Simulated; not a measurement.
# GeH₂ (triplet): correlated methods under varied settings at distance Ge1–H2 = 2.110 Å

Aim: run GeH₂ (triplet) at one geometry under a spread of methods and options, and see what each costs and gives.

Computed with an electronic-structure code, Gaussian basis. Level: the settings change from run to run.

21 further runs of the same task are left out: 17 that didn't finish, 4 set aside as unsound or not needed.

### Step 1. What is computed

The geometry derives from a PBE0/def2-TZVP stationary point (not a proven minimum). One bond is set to the value named and the two fragments are kept rigid. No spin-orbit coupling is included. The filled d shell of Ge may be among the frozen orbitals whatever the setting's name suggests; the logs give the count.

3 atoms, charge 0, spin multiplicity 3.

Atoms are counted from 1 here; the program's logs count them from 0.

Bond lengths: Ge1–H3 1.541 Å.

### Step 2. CASSCF(4,10)/cc-pVDZ

Contents of in.yaml:

```yaml
crystal:
  periodic: [false, false, false]
  atoms:
    - {symbol: Ge, position_ang: [0.000000, -0.024629, 0.006660]}
    - {symbol: H, position_ang: [0.000000, 1.029757, -1.821008]}
    - {symbol: H, position_ang: [0.000000, 0.745190, 1.341061]}
basis:
  gaussian: {orbitals: cc-pVDZ}
magnetization: {spin_polarized: false, initial_magnetization: 2}
correlation: {active_space: {window: {electrons: 4, orbitals: 10}}}
accuracy: high
```

Started as:

```bash
> dft run in.yaml --threads 1 --pin off --events-out ev --progress --plain --max-ram 2393MiB
```

Output:

```text
Functional definition: HF
  name "HF"
  cite "Fock, Z. Phys. 61, 126 (1930) doi:10.1007/BF01340294"
  parent pbe
  exchange = exact_x
  correlation = 0
713 factors; integrals over basis functions are off by at most 4.4e-9 eV
mean field evaluation 1: about -56500.4783 eV, gradient 6.3e0 eV
mean field evaluation 2: about -56500.4860 eV, gradient 6.3e0 eV
mean field evaluation 4: about -56500.9606 eV, gradient 1.0e0 eV
mean field evaluation 8: about -56500.9898 eV, gradient 2.3e-1 eV
mean field evaluation 16: about -56500.9932 eV, gradient 7.0e-9 eV
mean field -56500.99323493 eV, -2076.3732036350 hartree, gradient 7.0e-9 eV, S^2 2.000000; 0 other end points of the search recorded, 0 dependent functions left out
reference -56500.99323493 eV, -2076.3732036350 hartree; 18, 16 occupied and 19, 21 virtual orbitals, 713 factors
state -56502.41187384 eV, -2076.4253376533 hartree
Total energy: -56502.41187384 eV, -2076.4253376533 hartree
```

It took 6.5 s on 1 thread of Arm Neoverse V1, shared host.

From the report: 2,025 determinants; active occupations 1.90, 1.00, 0.99, 0.07, 0.01, 0.01, 0.00, 0.00, 0.00, 0.00.

### Step 3. CISD/def2-TZVP

in.yaml: that of step 2 with these lines changed.

```diff
@@ -7,5 +7,4 @@
 basis:
-  gaussian: {orbitals: cc-pVDZ}
+  gaussian: {orbitals: def2-TZVP}
 magnetization: {spin_polarized: false, initial_magnetization: 2}
-correlation: {active_space: {window: {electrons: 4, orbitals: 10}}}
-accuracy: high
+correlation: {active_space: {ras: {orbitals: [7, 2, 42], electrons: 16, max_holes: 2, max_particles: 2}, fixed_orbitals: true}}
```

Same command.

Output:

```text
Functional definition: HF
  name "HF"
  cite "Fock, Z. Phys. 61, 126 (1930) doi:10.1007/BF01340294"
  parent pbe
  exchange = exact_x
  correlation = 0
423 factors; integrals over basis functions are off by at most 8.7e-4 eV
mean field evaluation 1: about -56501.3044 eV, gradient 7.0e0 eV
mean field evaluation 2: about -56501.3051 eV, gradient 7.0e0 eV
mean field evaluation 4: about -56501.8270 eV, gradient 1.9e0 eV
mean field evaluation 8: about -56501.8706 eV, gradient 1.2e-1 eV
mean field -56501.87119130 eV, -2076.4054679364 hartree, gradient 1.6e-6 eV, S^2 2.000000; 0 other end points of the search recorded, 0 dependent functions left out
reference -56501.87119130 eV, -2076.4054679364 hartree; 18, 16 occupied and 42, 44 virtual orbitals, 423 factors
state -56507.92730638 eV, -2076.6280260606 hartree
Total energy: -56507.92730638 eV, -2076.6280260606 hartree
```

Run time: 15 s. Hardware: 1 thread of Arm Neoverse V1, shared host.

From the report: 370,670 determinants.

### Step 4. CCSDT(Q)/B on ROHF/cc-pVDZ

Contents of in.yaml:

```yaml
crystal:
  periodic: [false, false, false]
  atoms:
    - {symbol: Ge, position_ang: [0.000000, -0.024629, 0.006660]}
    - {symbol: H, position_ang: [0.000000, 1.029757, -1.821008]}
    - {symbol: H, position_ang: [0.000000, 0.745190, 1.341061]}
basis:
  gaussian: {orbitals: cc-pVDZ}
magnetization: {spin_polarized: false, initial_magnetization: 2}
correlation: {method: ccsdt_q_b, electrons: outside_noble_gas}
accuracy: high
output: {forces: true}
```

Launched as before.

Output, cut to the lines that bear on the results:

```text
Functional definition: HF
  name "HF"
  cite "Fock, Z. Phys. 61, 126 (1930) doi:10.1007/BF01340294"
  parent pbe
[...]
713 factors; integrals over basis functions are off by at most 4.4e-9 eV
[...]
mean field -56500.99323493 eV, -2076.3732036350 hartree, gradient 7.0e-9 eV, S^2 2.000000; 2 other end points of the search recorded, 0 dependent functions left out
[...]
determinant -56500.99323493 eV, -2076.3732036350 hartree, with singles and doubles -56503.77826399 eV, -2076.4755515650 hartree
determinant -56499.31497620 eV, -2076.3115287642 hartree, with singles and doubles -56501.85296084 eV, -2076.4047979794 hartree
determinant -56497.54450573 eV, -2076.2464651745 hartree, with singles and doubles -56501.12972761 eV, -2076.3782196484 hartree
14 core orbitals not correlated: weight in the atoms' cores, before any rotation towards them, 1.000 or more for the frozen orbitals, at most 0.000 for the correlated occupied ones
reference -56500.99323493 eV, -2076.3732036350 hartree; 4, 2 occupied and 19, 21 virtual orbitals, 713 factors
second order -2.01712357 eV of doubles, -0.04749769 eV of singles
cycle   1  -2.51907029 eV  change   -4.5e-1 eV  update   7.1e-2
[...]
cycle  29  -2.89113395 eV  change   4.2e-10 eV  update  3.9e-10
perturbative correction -0.00201443 eV, -0.0000740291 hartree
[...]
Total energy: -56503.88638332 eV, -2076.4795248772 hartree
Atom 0 at     0.000000    -0.024629     0.006660 Å, force     0.000000     0.876880    -2.476613 eV/Å
Atom 1 at     0.000000     1.029757    -1.821008 Å, force    -0.000000    -1.164696     2.130238 eV/Å
Atom 2 at     0.000000     0.745190     1.341061 Å, force    -0.000000     0.287816     0.346374 eV/Å
Dipole moment:    -0.000000    -0.055178     0.105998 e Å
```

It took 17 s on 1 thread of Arm Neoverse V1, shared host; peak memory 0.27 GiB.

From the report: correlation -2.8931 eV; T1 0.034; largest double amplitude 0.13.

### Step 5. BCCD(T) on ROHF/cc-pVDZ

in.yaml: that of step 4 with these lines changed.

```diff
@@ -7,6 +7,5 @@
 basis:
-  gaussian: {orbitals: cc-pVDZ}
+  gaussian: {orbitals: cc-pVDZ, point_charges: [{charge: 1.00, position_ang: [4.708, 0.380, 0.371]}]}
 magnetization: {spin_polarized: false, initial_magnetization: 2}
-correlation: {method: ccsdt_q_b, electrons: outside_noble_gas}
+correlation: {method: bccd_t, electrons: valence}
 accuracy: high
-output: {forces: true}
```

The command is unchanged.

Output, cut to the lines that bear on the results:

```text
Functional definition: HF
  name "HF"
  cite "Fock, Z. Phys. 61, 126 (1930) doi:10.1007/BF01340294"
  parent pbe
[...]
713 factors; integrals over basis functions are off by at most 4.4e-9 eV
[...]
mean field -56501.07656461 eV, -2076.3762659443 hartree, gradient 1.1e-8 eV, S^2 2.000000; 1 other end points of the search recorded, 0 dependent functions left out
[...]
determinant -56501.07656461 eV, -2076.3762659443 hartree, with singles and doubles -56504.32757550 eV, -2076.4957383908 hartree
determinant -56497.63595139 eV, -2076.2498257405 hartree, with singles and doubles -56501.68011370 eV, -2076.3984459642 hartree
9 core orbitals not correlated: weight in the atoms' cores, before any rotation towards them, 1.000 or more for the frozen orbitals, at most 0.000 for the correlated occupied ones
reference -56501.07656461 eV, -2076.3762659443 hartree; 9, 7 occupied and 19, 21 virtual orbitals, 713 factors
second order -2.47869825 eV of doubles, -0.05675256 eV of singles
cycle   1  -3.25337306 eV  change   -2.4e-3 eV  update   1.0e-2
[...]
cycle  25  -3.25118190 eV  change   -1.2e-9 eV  update   1.8e-9
perturbative correction -0.10702678 eV, -0.0039331615 hartree
Total energy: -56504.43477329 eV, -2076.4996778368 hartree
```

Run time: 3.2 s. Hardware: 1 thread of Arm Neoverse V1, shared host.

From the report: correlation -3.3582 eV; largest double amplitude 0.10.

### Step 6. CCSD on ROHF/cc-pVDZ

Contents of in.yaml:

```yaml
crystal:
  periodic: [false, false, false]
  atoms:
    - {symbol: Ge, position_ang: [0.000000, -0.024629, 0.006660]}
    - {symbol: H, position_ang: [0.000000, 1.029757, -1.821008]}
    - {symbol: H, position_ang: [0.000000, 0.745190, 1.341061]}
basis:
  gaussian: {orbitals: cc-pVDZ}
magnetization: {spin_polarized: false, initial_magnetization: 2}
correlation: {method: ccsd, electrons: all}
output: {forces: true}
```

Launched as before.

Output, cut to the lines that bear on the results:

```text
Functional definition: HF
  name "HF"
  cite "Fock, Z. Phys. 61, 126 (1930) doi:10.1007/BF01340294"
  parent pbe
[...]
413 factors; integrals over basis functions are off by at most 1.2e-3 eV
[...]
mean field -56500.99318596 eV, -2076.3732018355 hartree, gradient 7.0e-6 eV, S^2 2.000000; 2 other end points of the search recorded, 0 dependent functions left out
determinant -56500.99318596 eV, -2076.3732018355 hartree, with singles and doubles -56504.45145124 eV, -2076.5002907404 hartree
determinant -56499.31491776 eV, -2076.3115266166 hartree, with singles and doubles -56502.52853659 eV, -2076.4296249305 hartree
determinant -56497.54444882 eV, -2076.2464630831 hartree, with singles and doubles -56501.79207674 eV, -2076.4025605298 hartree
reference -56500.99318596 eV, -2076.3732018355 hartree; 18, 16 occupied and 19, 21 virtual orbitals, 413 factors
second order -2.70654194 eV of doubles, -0.05623510 eV of singles
cycle   1  -3.45843530 eV  change   -1.7e-4 eV  update   1.9e-3
[...]
cycle  10  -3.45933474 eV  change   -3.7e-7 eV  update   1.2e-6
[...]
Total energy: -56504.45252071 eV, -2076.5003300425 hartree
Atom 0 at     0.000000    -0.024629     0.006660 Å, force     0.000000     1.042676    -2.469472 eV/Å
Atom 1 at     0.000000     1.029757    -1.821008 Å, force    -0.000000    -1.245405     2.268930 eV/Å
Atom 2 at     0.000000     0.745190     1.341061 Å, force    -0.000000     0.202729     0.200541 eV/Å
Dipole moment:     0.000000    -0.056788     0.109250 e Å
```

Run time: 8.5 s. Hardware: 1 thread of Arm Neoverse V1, shared host.

From the report: correlation -3.4593 eV; T1 0.014; largest double amplitude 0.11.

### Step 7. The runs in one table

Where basis and cores are those of an earlier FCI/cc-pVDZ run (-56503.8864 eV), and the state is the same kind, the miss against it is given.

| level | correlated | functions | energy (eV) | from FCI (meV) | time |
| --- | --- | --- | --- | --- | --- |
| CASSCF(4,10)/cc-pVDZ |  | 37 | -56502.4119 | 1474.5 | 6.5 s |
| CISD/def2-TZVP | valence | 60 | -56507.9273 |  | 15 s |
| CCSDT(Q)/B on ROHF/cc-pVDZ | outside noble gas | 37 | -56503.8864 | 0.0 | 17 s |
| BCCD(T) on ROHF/cc-pVDZ (beside a point charge) | valence | 37 | -56504.4348 |  | 3.2 s |
| CCSD on ROHF/cc-pVDZ | all | 37 | -56504.4525 |  | 8.5 s |

### Step 8. What came out

```
quantity                                                   value
    runs                                                       5
quickest  BCCD(T) on ROHF/cc-pVDZ (beside a point charge), 3.2 s
 slowest                        CCSDT(Q)/B on ROHF/cc-pVDZ, 17 s
```

What this shows: Total energies in different bases, with other cores or another treatment of relativity can't be set against each other. CCSDT(Q)/B on ROHF/cc-pVDZ took 5 times as long as BCCD(T) on ROHF/cc-pVDZ (beside a point charge); the jobs differ in more than the method. Hartree-Fock, CASSCF and CASCI lack dynamic correlation by design.
